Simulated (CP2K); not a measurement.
# How the settings of CP2K move a run on TePb2Se

Simulated with CP2K 2026.2. This is a test of settings. The cell began as a database structure and was relaxed with r2SCAN+rVV10 in plane waves (unnamed code). It may be hypothetical. All runs are without spin polarisation.

The symmetry is R-3m (No. 166, trigonal); a = 4.466 Å, c = 21.844 Å in the conventional setting, 31.45 Å³ an atom. Te has 6 Pb at 3.23 Å; Pb has 3 Se at 3.09 Å and 3 Te at 3.23 Å; Se has 6 Pb at 3.09 Å.

The base run uses PBE in the SZV-MOLOPT-SR basis.

```
&GLOBAL
 PROJECT run
 RUN_TYPE ENERGY_FORCE
 PRINT_LEVEL LOW
&END GLOBAL
&FORCE_EVAL
 METHOD QS
 STRESS_TENSOR ANALYTICAL
 &DFT
  BASIS_SET_FILE_NAME BASIS_MOLOPT
  POTENTIAL_FILE_NAME GTH_POTENTIALS
  &QS
   EXTRAPOLATION USE_GUESS
  &END QS
  &MGRID
   CUTOFF 350
   REL_CUTOFF 50
  &END MGRID
  &XC
   &XC_FUNCTIONAL PBE
   &END XC_FUNCTIONAL
  &END XC
  &KPOINTS
   SCHEME MONKHORST-PACK 5 5 5
   SYMMETRY F
   FULL_GRID F
  &END KPOINTS
  &SCF
   ADDED_MOS 10
   EPS_SCF 1e-6
   MAX_SCF 80
   &DIAGONALIZATION
   &END DIAGONALIZATION
   &MIXING
    METHOD BROYDEN_MIXING
    ALPHA 0.3
   &END MIXING
   &SMEAR
    METHOD FERMI_DIRAC
    ELECTRONIC_TEMPERATURE [K] 232
   &END SMEAR
   &PRINT
    &ITERATION_INFO
    &END ITERATION_INFO
   &END PRINT
  &END SCF
  &PRINT
   &BAND_STRUCTURE
    FILE_NAME bands.bs
    ADDED_MOS 6
    &KPOINT_SET
     UNITS B_VECTOR
     SPECIAL_POINT 0.00000000 0.00000000 0.00000000
     NPOINTS 0
    &END KPOINT_SET
    &KPOINT_SET
     UNITS B_VECTOR
     SPECIAL_POINT 0.50000000 0.50000000 0.50000000
     NPOINTS 0
    &END KPOINT_SET
    &KPOINT_SET
     UNITS B_VECTOR
     SPECIAL_POINT 0.81243121 0.18756879 0.50000000
     NPOINTS 0
    &END KPOINT_SET
    &KPOINT_SET
     UNITS B_VECTOR
     SPECIAL_POINT 0.50000000 -0.18756879 0.18756879
     NPOINTS 0
    &END KPOINT_SET
    &KPOINT_SET
     UNITS B_VECTOR
     SPECIAL_POINT 0.50000000 0.00000000 0.00000000
     NPOINTS 0
    &END KPOINT_SET
    &KPOINT_SET
     UNITS B_VECTOR
     SPECIAL_POINT 0.34378439 -0.34378439 0.00000000
     NPOINTS 0
    &END KPOINT_SET
    &KPOINT_SET
     UNITS B_VECTOR
     SPECIAL_POINT 0.65621561 0.00000000 0.34378439
     NPOINTS 0
    &END KPOINT_SET
    &KPOINT_SET
     UNITS B_VECTOR
     SPECIAL_POINT 0.50000000 0.00000000 0.50000000
     NPOINTS 0
    &END KPOINT_SET
    &KPOINT_SET
     UNITS B_VECTOR
     SPECIAL_POINT 0.00000000 0.50000000 0.50000000
     NPOINTS 0
    &END KPOINT_SET
   &END BAND_STRUCTURE
  &END PRINT
 &END DFT
 &SUBSYS
  &CELL
   A 7.72454682 0.00000000 0.00000000
   B 6.43334521 4.27559269 0.00000000
   C 6.43334521 1.94282904 3.80868851
  &END CELL
  &COORD
   SCALED
   Te 0.50000000 0.50000000 0.50000000
   Pb 0.74453473 0.74453473 0.74453473
   Pb 0.25546527 0.25546527 0.25546527
   Se -0.00000000 -0.00000000 -0.00000000
  &END COORD
  &KIND Te
   BASIS_SET SZV-MOLOPT-SR-GTH
   POTENTIAL GTH-PBE
  &END KIND
  &KIND Pb
   BASIS_SET SZV-MOLOPT-SR-GTH
   POTENTIAL GTH-PBE
  &END KIND
  &KIND Se
   BASIS_SET SZV-MOLOPT-SR-GTH
   POTENTIAL GTH-PBE
  &END KIND
 &END SUBSYS
 &PRINT
  &STRESS_TENSOR
  &END STRESS_TENSOR
  &FORCES
  &END FORCES
 &END PRINT
&END FORCE_EVAL
```

Command: `cp2k.psmp -i run.inp`. It took 13 s on 2 threads of Arm Neoverse V1 (shared host), peak memory 0.54 GiB.

It converged with a gap of 0.64 eV and a pressure of 3.61 GPa (positive in compression). 

Each further run moved one setting: KPOINTS (Monkhorst-Pack mesh); REL_CUTOFF (grid cutoff relative to the Gaussians, in Ry); ALPHA (mixing weight); XC_FUNCTIONAL (functional, with the PBE potentials kept); CUTOFF (density grid cutoff in Ry). Changes are from the base run, which isn't itself converged in every setting; energies of another Hamiltonian, functional, basis or charge aren't compared, and those at a high electronic temperature are mostly its entropy term. CP2K's gap is over the listed points.

| setting | how it ended | gap change (eV) | energy change (meV/atom) | pressure change (GPa) | time (s) |
| --- | --- | --- | --- | --- | --- |
| KPOINTS = 4x4x4 | converged | 0.00 | 1.9 | 0.01 | 13 |
| REL_CUTOFF = 30 | converged | 0.00 | -0.1 | 0.00 | 11 |
| KPOINTS = 2x2x2 | converged | -0.03 | 106.3 | 0.70 | 12 |
| ALPHA = 0.6 | converged | 0.00 | 0.0 | 0.00 | 11 |
| XC_FUNCTIONAL = OLYP | converged | 0.14 | – | 0.79 | 13 |
| CUTOFF = 60 (poor on purpose) | converged | 0.00 | 0.3 | 0.00 | 9.5 |

REL_CUTOFF = 30 changes nothing that matters here. ALPHA = 0.6 changes nothing that matters here. CUTOFF = 60 changes nothing that matters here.

Spin-orbit coupling is left out; in compounds of Pb, Bi, Tl or Hg it can lower a gap by up to about 1 eV, split its edges or invert the bands.
